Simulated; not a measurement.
# ZrV3Se: what a guessed cell relaxes into

The task: take a trial cell of ZrV3Se to zero force and stress.

Method: DFT PBE, scalar-relativistic, plane waves, PAW.

## 1. Starting point

The structure is cubic, space group Pm-3m (No. 221). Conventional cell: a = 4.209 Å, b = 4.209 Å, c = 4.209 Å, α = 90.00°, β = 90.00°, γ = 90.00°. Zr (site symmetry m-3m) is surrounded by 12 V at 2.98 Å. V (site symmetry 4/mmm) has 2 Se at 2.10 Å in its first shell of neighbours. Se (site symmetry m-3m) is surrounded by 6 V at 2.10 Å.

Coordinates:

```cif
data_structure
_symmetry_space_group_name_H-M 'P 1'
_symmetry_Int_Tables_number 1
_cell_length_a 4.2087
_cell_length_b 4.2087
_cell_length_c 4.2087
_cell_angle_alpha 90.000
_cell_angle_beta 90.000
_cell_angle_gamma 90.000
_cell_volume 74.55
loop_
_atom_site_label
_atom_site_type_symbol
_atom_site_fract_x
_atom_site_fract_y
_atom_site_fract_z
_atom_site_occupancy
Zr1 Zr 0.50000 0.50000 0.50000 1
V1 V 0.50000 0.00000 0.00000 1
V2 V 0.00000 0.50000 0.00000 1
V3 V 0.00000 0.00000 0.50000 1
Se1 Se 0.00000 0.00000 0.00000 1
```

Recipe of the guess: species swapped into a database cell of RbCuBr3 (Pm-3m, No. 221), with Zr on the Rb sites, Se on the Cu sites and V on the Br sites. The dimensions are guesses.

## 2. A first look at the guess

The input, input.yaml:

```yaml
crystal:
  lattice:
    - [4.2087382, 0.0, 0.0]
    - [0.0, 4.2087382, 0.0]
    - [0.0, 0.0, 4.2087382]
  atoms:
    - { symbol: Zr, position: [0.5, 0.5, 0.5] }
    - { symbol: V, position: [0.5, 0.0, 0.0], spin: -2.0 }
    - { symbol: V, position: [0.0, 0.5, 0.0], spin: -2.0 }
    - { symbol: V, position: [0.0, 0.0, 0.5], spin: 2.0 }
    - { symbol: Se, position: [0.0, 0.0, 0.0] }
basis:
  ecutwfc: 420
kpoints:
  mp_grid: { grid: [4, 4, 4] }
hamiltonian:
  xc: pbe
scf:
  occupations: { method: gaussian, width: 0.1 }
  lower_state_search: "off"
output:
  forces: true
  stress: true
  eigenvalues: true
  populations: true
magnetization:
  spin_polarized: true
```

Command:

```
dft run input.yaml --threads 1 --pin off --max-ram 2560MiB --backend cpu --events-out ev --progress --plain --runs-dir out
```

Standard output (excerpt; [...] marks lines left out):

```text
Warning: RAYON_NUM_THREADS=1 ignored (pool sized by the plan → 1); use --threads N
[...]
Pseudopotentials: kind: paw
Pseudopotential: Zr, paw, valence charge 12, recommended cutoff 420 eV (normal), Zr.paw
Pseudopotential: V, paw, valence charge 13, recommended cutoff 420 eV (normal), V.paw
Pseudopotential: Se, paw, valence charge 16, recommended cutoff 420 eV (normal), Se.paw
Functional definition: PBE
[...]
Crystal: 5 atoms, lattice volume = 74.551 Å³
Basis set: ecut = 420 eV, 1419 PW (Γ), exchange–correlation on 60×60×60 points (8 copies of the dense FFT grid, shifted against one another)
Bands: 44, of which v1, the nominal top of the filled ones, is band 34 counted from 1 (33 counted from 0)
Symmetry: 16 space group operations
Space group: P4/mmm (ITA 123), of the structure as read, at distance tolerance 4.2e-5 Å
[...]
WARN: the starting moments were not kept: the SCF closed with an absolute magnetisation of 1.7e-5 μB, where they sum to 6 μB in size (3 sites). That is at most 0.1 of that sum. Measured as dr2_m measures the in/out step, that magnetisation stands 3.4e-11 eV from none, at or under the [...]
E sigma→0 (E₀):  -18386.560312 eV
Entropy (-TS):   -0.019956 eV (-3.991 meV/atom)
Fermi energy:    16.974844 eV
[...]
--- Forces (eV/Å), atoms counted from 1 ---
  atom   1  Zr     0.00000000     0.00000000     0.00000000
  atom   2  V      0.00000000     0.00000000     0.00000000
  atom   3  V      0.00000000     0.00000000     0.00000000
  atom   4  V     -0.00000000     0.00000000     0.00000000
  atom   5  Se    -0.00000000    -0.00000000     0.00000000
[...]
--- Stress (GPa, compression-positive) ---
       39.088046       0.000000       0.000000
        0.000000      39.088046       0.000000
        0.000000       0.000000      39.088115
  P = ⅓ Tr σ = 39.0881 GPa (390.881 kbar)
--- Band table (eV; the first three rows and the last of 36) ---
[...]
--- Löwdin populations: 5 sites ---
  site symbol       q [e]    m [muB]
     0     Zr     12.0175    -0.0000
     1      V     12.8508     0.0000
     2      V     12.8508     0.0000
     3      V     12.8508    -0.0000
     4     Se     15.6750    -0.0000
  spilling = 0.011269 (of n_electrons = 67.000000)
```

Run time: 16 s. Hardware: 1 thread of Arm Neoverse V2, shared host; peak memory 0.42 GiB.

Site by site:

| atom | Löwdin electrons |
| --- | --- |
| Zr1 | 12.02 |
| V2 | 12.85 |
| V3 | 12.85 |
| V4 | 12.85 |
| Se5 | 15.67 |

The Löwdin counts miss 0.75 of the 67 electrons, which the atomic orbitals do not span, so they are no charges.

From the probe: pressure 39.1 GPa, largest force 0.00 eV/Å, gap on this mesh none (metal). A guess like this is first relaxed loosely on the coarse mesh.

## 3. Coarse relaxation

input.yaml, as its differences from that of step 2:

```diff
@@ -27 +27,6 @@
   spin_polarized: true
+relax:
+  adjacent_minimum: "off"
+  f_tol: 0.04
+  max_steps: 70
+  cell: { stress_tol: 0.4 }
```

Command:

```
dft run input.yaml --threads 1 --pin off --max-ram 2560MiB --backend cpu --events-out ev --progress --plain --runs-dir out
```

Standard output:

```text
Warning: RAYON_NUM_THREADS=1 ignored (pool sized by the plan → 1); use --threads N
Engine: dft, aarch64-unknown-linux-gnu
[... 5 set-up lines as earlier in the session ...]
  parameter kappa = 0.804
  parameter beta = 0.06672455060314922
  exchange = pbe_x(kappa = kappa, mu = beta*pi^2/3)
  correlation = pbe_c(beta = beta)
Crystal: 5 atoms, lattice volume = 74.551 Å³
Basis set: ecut = 420 eV, 1419 PW (Γ), exchange–correlation on 60×60×60 points (8 copies of the dense FFT grid, shifted against one another)
Bands: 44, of which v1, the nominal top of the filled ones, is band 34 counted from 1 (33 counted from 0)
[... 2 set-up lines as earlier in the session ...]
Magnetic group: BNS 123.339 (UNI 999), of the structure as read, at distance tolerance 4.2e-5 Å
k-points: 18 of 64
Non-local potential: Zr, projectors of the file, l = 0: 3, l = 1: 2, l = 2: 2, l = 3: 2
Non-local potential: V, projectors of the file, l = 0: 3, l = 1: 2, l = 2: 3, l = 3: 1
Non-local potential: Se, projectors of the file, l = 0: 2, l = 1: 2, l = 2: 3, l = 3: 1
PAW form: soft (Blöchl's): semilocal exchange-correlation on the pseudo side does not see the compensation charge
PAW one-centre angular grid: Zr, 590 points (default); XC on 64 Gauss nodes
PAW one-centre angular grid: V, 590 points (default); XC on 64 Gauss nodes
PAW one-centre angular grid: Se, 590 points (default); XC on 64 Gauss nodes
Initial density: superposition of atomic densities (chi_scale 0.1, normalization cell, long waves kept (reshape's long-wave potential 0.00 eV rms))
Starting moments: Σ|m| = 6 μB on 3 of 5 sites
Initial wavefunctions: pseudopotential atomic-orbital guess
Functional: x = pbe(κ = 0.804, μ = 0.2195149727645171), c = pbe(β = 0.06672455060314922)
SCF iter   1: F=—  HF=-18387.022297 eV  |F-HF|=—  |Δ(HF+E_count)|=         —  Δρ=7.18e-2 (↑6.77e-2 ↓7.18e-2)  dr2=5.38e0  dr2_m=2.74e0  M=-0.950 μB ∫|m|=3.390 μB  β_m=0.30  ethr=3.10e-3  ⟨swp⟩=5.5  Hψ=5143  notcnv=0
preconditioner: auto → Kerker (q_TF=auto, 2.680 Å⁻¹)  [metal: Δε(μ)=0.011 eV  Ē_g=5.545 eV  σ=0.100 eV  W_gap=0.06  n_scr=26 (ndim 8)  ℏωp=21.5 eV  f_vac=0.000  D(μ)=4.42/eV (n_scr^D=32)]
spin=Collinear: Kerker preconditioning applied to the charge; magnetization (m = ρ↑ − ρ↓) channel mixes plain (no charge-response kernel on spin).
SCF iter   2: F=—  HF=-18386.681672 eV  |F-HF|=—  |Δ(HF+E_count)|=   3.41e-1  Δρ=5.27e-2 (↑5.27e-2 ↓5.10e-2)  dr2=2.27e0  dr2_m=1.54e0  M=-0.886 μB ∫|m|=3.243 μB  β_m=0.30  ethr=3.10e-3  ⟨swp⟩=2.0  Hψ=2116  notcnv=0  defer=102
SCF iter   3: F=—  HF=-18386.256780 eV  |F-HF|=—  |Δ(HF+E_count)|=   4.25e-1  Δρ=3.87e-2 (↑3.87e-2 ↓3.87e-2)  dr2=3.86e-1  dr2_m=9.66e-1  M=-0.811 μB ∫|m|=3.032 μB  β_m=0.30  ethr=3.10e-3  ⟨swp⟩=2.4  Hψ=2211  notcnv=0  defer=102
SCF iter   4: F=—  HF=-18386.225902 eV  |F-HF|=—  |Δ(HF+E_count)|=   3.09e-2  Δρ=3.27e-2 (↑3.27e-2 ↓3.01e-2)  dr2=4.56e-2  dr2_m=6.64e-1  M=-0.760 μB ∫|m|=2.790 μB  β_m=0.30  ethr=5.75e-4  ⟨swp⟩=2.5  Hψ=2651  notcnv=0  defer=100
SCF iter   5: F=—  HF=-18386.301739 eV  |F-HF|=—  |Δ(HF+E_count)|=   7.58e-2  Δρ=2.75e-2 (↑2.49e-2 ↓2.75e-2)  dr2=2.23e-2  dr2_m=4.64e-1  M=-0.674 μB ∫|m|=2.571 μB  β_m=0.30  ethr=6.81e-5  ⟨swp⟩=2.1  Hψ=2241  notcnv=0  defer=100
SCF iter   6: F=—  HF=-18386.356278 eV  |F-HF|=—  |Δ(HF+E_count)|=   5.45e-2  Δρ=2.18e-2 (↑2.18e-2 ↓2.17e-2)  dr2=8.10e-4  dr2_m=3.23e-1  M=-0.621 μB ∫|m|=2.380 μB  β_m=0.30  ethr=3.33e-5  ⟨swp⟩=2.0  Hψ=2856  notcnv=0  defer=100
SCF iter   7: F=—  HF=-18386.396091 eV  |F-HF|=—  |Δ(HF+E_count)|=   3.98e-2  Δρ=1.89e-2 (↑1.87e-2 ↓1.89e-2)  dr2=2.43e-3  dr2_m=2.41e-1  M=-0.563 μB ∫|m|=2.189 μB  β_m=0.30  ethr=1.21e-6  ⟨swp⟩=2.1  Hψ=2721  notcnv=0  defer=100
SCF iter   8: F=—  HF=-18386.428458 eV  |F-HF|=—  |Δ(HF+E_count)|=   3.24e-2  Δρ=1.60e-2 (↑1.60e-2 ↓1.58e-2)  dr2=8.98e-3  dr2_m=1.70e-1  M=-0.510 μB ∫|m|=2.040 μB  β_m=0.30  ethr=1.21e-6  ⟨swp⟩=3.0  Hψ=3473  notcnv=0  defer=100
SCF iter   9: F=—  HF=-18386.450487 eV  |F-HF|=—  |Δ(HF+E_count)|=   2.20e-2  Δρ=1.42e-2 (↑1.42e-2 ↓1.41e-2)  dr2=1.13e-4  dr2_m=1.37e-1  M=-0.461 μB ∫|m|=1.870 μB  β_m=0.30  ethr=1.21e-6  ⟨swp⟩=2.1  Hψ=2742  notcnv=0  defer=100
Mixer restart at iter 9: flushing history
spin-set hold released at iteration 9 (site moments contracting): the magnetisation degrees of freedom join the quasi-Newton model from the next iteration; the mixer history was flushed
SCF iter  10: F=—  HF=-18386.469556 eV  |F-HF|=—  |Δ(HF+E_count)|=   1.91e-2  Δρ=1.26e-2 (↑1.25e-2 ↓1.26e-2)  dr2=2.38e-4  dr2_m=1.08e-1  M=-0.415 μB ∫|m|=1.721 μB  β_m=0.29  ethr=1.68e-7  ⟨swp⟩=2.8  Hψ=3213  notcnv=0  defer=98
SCF iter  11: F=—  HF=-18386.522769 eV  |F-HF|=—  |Δ(HF+E_count)|=   5.32e-2  Δρ=8.12e-3 (↑8.12e-3 ↓7.55e-3)  dr2=5.21e-4  dr2_m=4.19e-2  M=-0.251 μB ∫|m|=1.180 μB  β_m=0.57  ethr=1.68e-7  ⟨swp⟩=3.6  Hψ=3485  notcnv=0  defer=97
SCF iter  12: F=—  HF=-18386.566018 eV  |F-HF|=—  |Δ(HF+E_count)|=   4.32e-2  Δρ=2.50e-3 (↑1.28e-3 ↓2.50e-3)  dr2=8.79e-3  dr2_m=1.38e-3  M=-0.029 μB ∫|m|=0.312 μB  β_m=0.63  ethr=1.68e-7  ⟨swp⟩=3.5  Hψ=4119  notcnv=0  defer=97
SCF iter  13: F=—  HF=-18386.567762 eV  |F-HF|=—  |Δ(HF+E_count)|=   1.74e-3  Δρ=2.09e-3 (↑2.09e-3 ↓1.14e-3)  dr2=6.85e-3  dr2_m=9.15e-4  M=-0.017 μB ∫|m|=0.246 μB  β_m=0.68  ethr=1.68e-7  ⟨swp⟩=2.5  Hψ=2950  notcnv=0  defer=93
SCF iter  14: F=—  HF=-18386.569161 eV  |F-HF|=—  |Δ(HF+E_count)|=   1.40e-3  Δρ=1.12e-3 (↑1.12e-3 ↓5.95e-4)  dr2=7.39e-4  dr2_m=4.31e-4  M=-0.011 μB ∫|m|=0.169 μB  β_m=0.83  ethr=1.68e-7  ⟨swp⟩=2.4  Hψ=2788  notcnv=0  defer=95
SCF iter  15: F=—  HF=-18386.570184 eV  |F-HF|=—  |Δ(HF+E_count)|=   1.02e-3  Δρ=4.72e-4 (↑4.72e-4 ↓3.14e-4)  dr2=2.61e-4  dr2_m=5.96e-5  M=0.000 μB ∫|m|=0.060 μB  β_m=0.78  ethr=1.68e-7  ⟨swp⟩=2.5  Hψ=2785  notcnv=0  defer=95
SCF iter  16: F=—  HF=-18386.570268 eV  |F-HF|=—  |Δ(HF+E_count)|=   8.45e-5  Δρ=1.72e-4 (↑1.35e-4 ↓1.72e-4)  dr2=8.58e-6  dr2_m=1.46e-5  M=0.005 μB ∫|m|=0.021 μB  β_m=0.89  ethr=1.68e-7  ⟨swp⟩=2.1  Hψ=2637  notcnv=0  defer=95
SCF iter  17: F=—  HF=-18386.570285 eV  |F-HF|=—  |Δ(HF+E_count)|=   1.74e-5  Δρ=8.96e-5 (↑6.60e-5 ↓8.96e-5)  dr2=1.03e-6  dr2_m=4.04e-6  M=0.004 μB ∫|m|=0.008 μB  β_m=0.94  ethr=1.28e-8  ⟨swp⟩=2.0  Hψ=2748  notcnv=0  defer=97
SCF iter  18: F=—  HF=-18386.570290 eV  |F-HF|=—  |Δ(HF+E_count)|=   4.28e-6  Δρ=3.81e-5 (↑3.81e-5 ↓2.60e-5)  dr2=4.47e-7  dr2_m=6.55e-7  M=0.002 μB ∫|m|=0.003 μB  β_m=0.97  ethr=1.54e-9  ⟨swp⟩=2.8  Hψ=3033  notcnv=0  defer=97
SCF iter  19: F=—  HF=-18386.570290 eV  |F-HF|=—  |Δ(HF+E_count)|=   2.61e-7  Δρ=1.65e-5 (↑1.16e-5 ↓1.65e-5)  dr2=1.63e-7  dr2_m=9.77e-8  M=0.001 μB ∫|m|=0.001 μB  β_m=0.97  ethr=6.66e-10  ⟨swp⟩=2.7  Hψ=2701  notcnv=0  defer=97
iter 20 did not close the SCF: its close was put off for a magnetic moment that had not settled (scf_convergence_deferred on its scf_iter line)
SCF iter  20: F=-18386.570290 eV  HF=-18386.570290 eV  |F-HF|=2.27e-9  |Δ(HF+E_count)|=   3.87e-8  Δρ=3.74e-6 (↑3.20e-6 ↓3.74e-6)  dr2=4.26e-9  dr2_m=6.70e-9  M=0.000 μB ∫|m|=0.000 μB  β_m=0.98  ethr=1.49e-10  ⟨swp⟩=9.0  Hψ=6412  notcnv=0
iter 21 did not close the SCF: its close was put off for a magnetic moment that had not settled (scf_convergence_deferred on its scf_iter line)
SCF iter  21: F=-18386.570290 eV  HF=-18386.570290 eV  |F-HF|=6.54e-9  |Δ(HF+E_count)|=   1.12e-8  Δρ=1.69e-6 (↑1.69e-6 ↓1.24e-6)  dr2=7.27e-9  dr2_m=3.30e-10  M=0.000 μB ∫|m|=0.000 μB  β_m=0.94  ethr=6.36e-12  ⟨swp⟩=1.1  Hψ=4440  notcnv=0
iter 22 did not close the SCF: its close was put off for a magnetic moment that had not settled (scf_convergence_deferred on its scf_iter line)
SCF iter  22: F=-18386.570290 eV  HF=-18386.570290 eV  |F-HF|=1.08e-8  |Δ(HF+E_count)|=  6.11e-10  Δρ=1.73e-6 (↑1.73e-6 ↓1.45e-6)  dr2=1.15e-8  dr2_m=1.20e-10  M=-0.000 μB ∫|m|=0.000 μB  β_m=0.77  ethr=6.36e-12  ⟨swp⟩=1.7  Hψ=3638  notcnv=0
SCF iter  23: F=-18386.570290 eV  HF=-18386.570290 eV  |F-HF|=1.16e-9  |Δ(HF+E_count)|=  2.95e-10  Δρ=6.00e-7 (↑6.00e-7 ↓5.30e-7)  dr2=1.28e-9  dr2_m=3.49e-11  M=0.000 μB ∫|m|=0.000 μB  ethr=6.36e-12  ⟨swp⟩=1.0  Hψ=3299  notcnv=0
WARN: the starting moments were not kept: the SCF closed with an absolute magnetisation of 1.7e-5 μB, where they sum to 6 μB in size (3 sites). That is at most 0.1 of that sum. Measured as dr2_m measures the in/out step, that magnetisation stands 3.4e-11 eV from none, at or under the dr2_threshold of 1.0e-7 eV: it is no larger than a step whose dr2_m would equal this threshold. The system may hold no moment; this SCF shows only that its start led to no more than that. To try another start: raise the starting moments (crystal.atoms[].spin, magnetization.per_species, magnetization.initial_magnetization, or on a non-collinear deck that types none of these the spinor_matrix: blocks that start its atoms; where the total moment is fixed, keep their sum and leave initial_magnetization as it is; typed ones take the place of any that the run laid by itself, positive ones on a crystal's lanthanoids without a Hubbard term where scf.initial_density.shell_occupations: [] is typed) or, if the notice of its spin-set hold's release reads "site moments contracting" or "site moments show no strong build", lengthen the hold (scf.mixing.spin_hold: { on: { confirm: 4 } }). Each may lead to a state that holds a moment. A second SCF, from the converged charge density, with the starting moments and any scf.initial_density.shell_occupations laid on it anew, would have followed, and was not run: the deck does not ask for one (magnetization.retry_lost_moments is false, the default). To let it run, set magnetization.retry_lost_moments: true and run the deck again, where that key's refused combinations let it; where memory then withholds it, that run's warning says so.
SCF 1 converged in 23 iterations: F = -18386.570290 eV  dr2 = 1.28e-9
relax step   1: F+E_penalty+E_count = -18386.57029000 eV  Δ(F+E_penalty+E_count) = +0.000e0 eV  max|allowed force component| = 3.842e-29 eV/Å  Δτ_max = 0.0000 Å  P = +39.088 GPa  Ω = 74.551 Å³  (23 SCF iters, dr2 threshold 1.00e-7 eV, accepted)
[... 33 lines left out ...]
relax step   2: F+E_penalty+E_count = -18388.12522890 eV  Δ(F+E_penalty+E_count) = -1.555e0 eV  max|allowed force component| = 5.351e-28 eV/Å  Δτ_max = 0.0000 Å  P = +8.022 GPa  Ω = 85.995 Å³  energy of the carried Pulay correction = -5.835e-3 eV  (18 SCF iters, dr2 threshold 5.00e-7 eV, accepted)
[... 35 lines left out ...]
relax step   3: F+E_penalty+E_count = -18388.22995045 eV  Δ(F+E_penalty+E_count) = -1.047e-1 eV  max|allowed force component| = 9.466e-30 eV/Å  Δτ_max = 0.0000 Å  P = +1.794 GPa  Ω = 89.538 Å³  energy of the carried Pulay correction = -7.478e-3 eV  (20 SCF iters, dr2 threshold 5.00e-7 eV, accepted)
[... 44 lines left out ...]
relax step   4: F+E_penalty+E_count = -18388.23578751 eV  Δ(F+E_penalty+E_count) = -5.837e-3 eV  max|allowed force component| = 7.005e-29 eV/Å  Δτ_max = 0.0000 Å  P = -0.107 GPa  Ω = 90.767 Å³  energy of the carried Pulay correction = -8.032e-3 eV  (22 SCF iters, dr2 threshold 5.00e-7 eV, accepted)
[... 22 lines left out ...]
relax step   5: F+E_penalty+E_count = -18388.25095126 eV  Δ(F+E_penalty+E_count) = -1.516e-2 eV  max|allowed force component| = 9.127e-29 eV/Å  Δτ_max = 0.0000 Å  P = +0.190 GPa  Ω = 90.767 Å³  stress off target by 1.90e-1 GPa  SCF on the basis re-selected at this cell (its energy is not comparable with the rows above)  (12 SCF iters)
basis re-selected at this cell: Δ(F+E_penalty+E_count) = -1.516e-2 eV, ΔP = +0.297 GPa vs the last step (what re-selecting the basis moved, of the pressure what is left beyond the Pulay correction that the steps carried, after the strain that the cell walked since its last selection, with what the two solves' SCF thresholds leave and, on support functions, any second-order correction that the steps lacked; it is no measure of the basis error at this ecutwfc). The dense FFT grid was sized anew with the basis: this SCF ran on 32×32×32 points, the steps before it on 30×30×30, so part of this shift can come from that change (see relax.cell in the input reference). This SCF's stress stands 1.90e-1 GPa from its target on what of the cell is left free (relax.cell.stress_tol is 4.00e-1 GPa) and its largest allowed force component is 9.13e-29 eV/Å (relax.f_tol is 4.00e-2 eV/Å): within both
SCF converged after 12 iterations
Magnetization: 0.0008 μB (33.5004 up, 33.4996 down)
Absolute magnetization: 0.0011 μB (∫|ρ↑−ρ↓|, with the PAW one-centre terms)
Spin contamination: 0.0000 ħ² per cell (⟨S²⟩ above its minimum at these occupations)
Per-site moments (μB) at R_I (Å): [(-7.821280401259245e-5, 1.3108458629923874), (0.00033199749628769426, 0.9269079988122492), (0.00033199749628764417, 0.9269079988122492), (7.755727704643603e-5, 0.9269081127750142), (-3.7153383580072e-6, 0.9269079988122492)]
Free energy (F): -18388.250951 eV
Harris-Foulkes:  -18388.250951 eV  (|F-HF|=7.42e-10)
Internal energy: -18388.218735 eV  (E = F + TS)
E sigma→0 (E₀):  -18388.234843 eV
Entropy (-TS):   -0.032216 eV (-6.443 meV/atom)
Fermi energy:    13.523907 eV
--- Per-component energies (eV) ---
  E_band       = -1003.079265
  E_kinetic    = 1458.576784
  E_local      = -6846.295228  (includes V_loc(G=0)·N_el)
  E_nonlocal   = -648.372923
  E_hartree    = 3137.258477
  E_xc         = -655.442588
  E_vxc        = -782.914321  (∫ρ·V_xc dr)
  E_paw        = -8206.195625  (= ΣΔE_a)
  E_vpaw       = -458.589076  (= ΣTr[D̂ρ^β])
  E_aug_tail   = 0.000117  (compensation charges beyond the density's cutoff)
  E_ewald      = -6627.747748
  E_smearing   = -0.032216  (= −TS)
  E_closure    = 0.000000  (closes the sum)
  Σ components = -18388.250951   (vs F -18388.250951, Δ=0.00e0)
--- Forces (eV/Å), atoms counted from 1 ---
  atom   1  Zr     0.00000000    -0.00000000     0.00000000
  atom   2  V     -0.00000000    -0.00000000    -0.00000000
  atom   3  V     -0.00000000    -0.00000000     0.00000000
  atom   4  V      0.00000000     0.00000000     0.00000000
  atom   5  Se    -0.00000000     0.00000000     0.00000000
  max |Σ_I F_I| component: 6.23e-29 eV/Å
--- Stress (GPa, compression-positive) ---
        0.190439      -0.000000      -0.000000
       -0.000000       0.190439      -0.000000
       -0.000000      -0.000000       0.190435
  P = ⅓ Tr σ = 0.1904 GPa (1.904 kbar)
--- Band table (eV; the first three rows and the last of 36) ---
  k-point 0 ↑: bands = ["-50.6626", "-50.6384", "-50.6383", "-35.6049", "-35.6049", "-35.5628", "-35.5628", "-35.5628", "-35.5546", "-24.6628", "-24.6628", "-24.6627", "-24.4679", "-24.4678", "-24.4678", "-24.4626", "-24.4625", "-24.4625", "-13.5163", "-13.5163", "-13.5163", "-2.4163", "9.0964", "9.0964", "9.0964", "9.1066", "11.2149", "11.2149", "11.3066", "11.3066", "11.3066", "13.5179", "13.5179", "13.5180", "13.5783", "13.5783", "15.2162", "15.2162", "15.2162", "15.2489", "16.0508", "16.0508", "16.9818", "16.9818"]
[... 3 lines left out ...]
--- Relaxed structure (4 steps of the walk, 4 accepted, 1 SCFs on fresh bases) ---
  F+E_penalty+E_count = -18388.25095126 eV   max|allowed force component| = 9.127e-29 eV/Å   (the final SCF, on the basis selected at the relaxed cell)
  cell:  # Å, volume = 90.7670 Å³
    - [4.494099388180602, -3.659266894335748e-33, 0.0]
    - [-3.659266894335748e-33, 4.494099388180602, 0.0]
    - [0.0, 0.0, 4.4940999407273425]
  atoms:
    - { symbol: Zr, position: [0.5, 0.5, 0.5000000000000001] }
    - { symbol: V, position: [0.5, 1.0725106812908777e-36, 0.0] }
    - { symbol: V, position: [3.6465127505762816e-36, 0.5, 0.0] }
    - { symbol: V, position: [4.290374392156031e-37, 3.5749555969142508e-37, 0.5000000000000001] }
    - { symbol: Se, position: [2.9315085390752666e-36, 1.4300018769428957e-36, 0.0] }
--- Löwdin populations: 5 sites ---
  site symbol       q [e]    m [muB]
     0     Zr     11.9050    -0.0001
     1      V     12.7610     0.0004
     2      V     12.7610     0.0004
     3      V     12.7610     0.0001
     4     Se     15.9146    -0.0000
  spilling = 0.013394 (of n_electrons = 67.000000)
```

Run time: 83 s. Hardware: 1 thread of Arm Neoverse V2, shared host; peak memory 0.48 GiB.

Step by step:

| step | E - E(step 1) (eV/cell) | largest force component (eV/Å) | pressure (GPa) | volume (Å³) |
| --- | --- | --- | --- | --- |
| 1 | 0.0000 | 0.0000 | 39.09 | 74.55 |
| 2 | -1.5549 | 0.0000 | 8.02 | 85.99 |
| 3 | -1.6597 | 0.0000 | 1.79 | 89.54 |
| 4 | -1.6655 | 0.0000 | -0.11 | 90.77 |
| 5 | -1.6807 | 0.0000 | 0.19 | 90.77 |

Step 1 is the start. Step 5 repeats the geometry before it on a plane-wave basis chosen anew for that cell, so its energy need not be comparable with the rows above.

|  | before | after | change |
| --- | --- | --- | --- |
| a (Å) | 4.209 | 4.494 | +6.8 % |
| b (Å) | 4.209 | 4.494 | +6.8 % |
| c (Å) | 4.209 | 4.494 | +6.8 % |
| volume (Å³/atom) | 14.91 | 18.15 | +21.8 % |
| shortest distance (Å) | 2.104 | 2.247 | +6.8 % |
| space group (0.01 Å) | Pm-3m | Pm-3m | same |

Site by site:

| atom | Löwdin electrons |
| --- | --- |
| Zr1 | 11.90 |
| V2 | 12.76 |
| V3 | 12.76 |
| V4 | 12.76 |
| Se5 | 15.91 |

The Löwdin counts miss 0.90 of the 67 electrons, which the atomic orbitals do not span, so they are no charges.

[end of part 1 of 2]
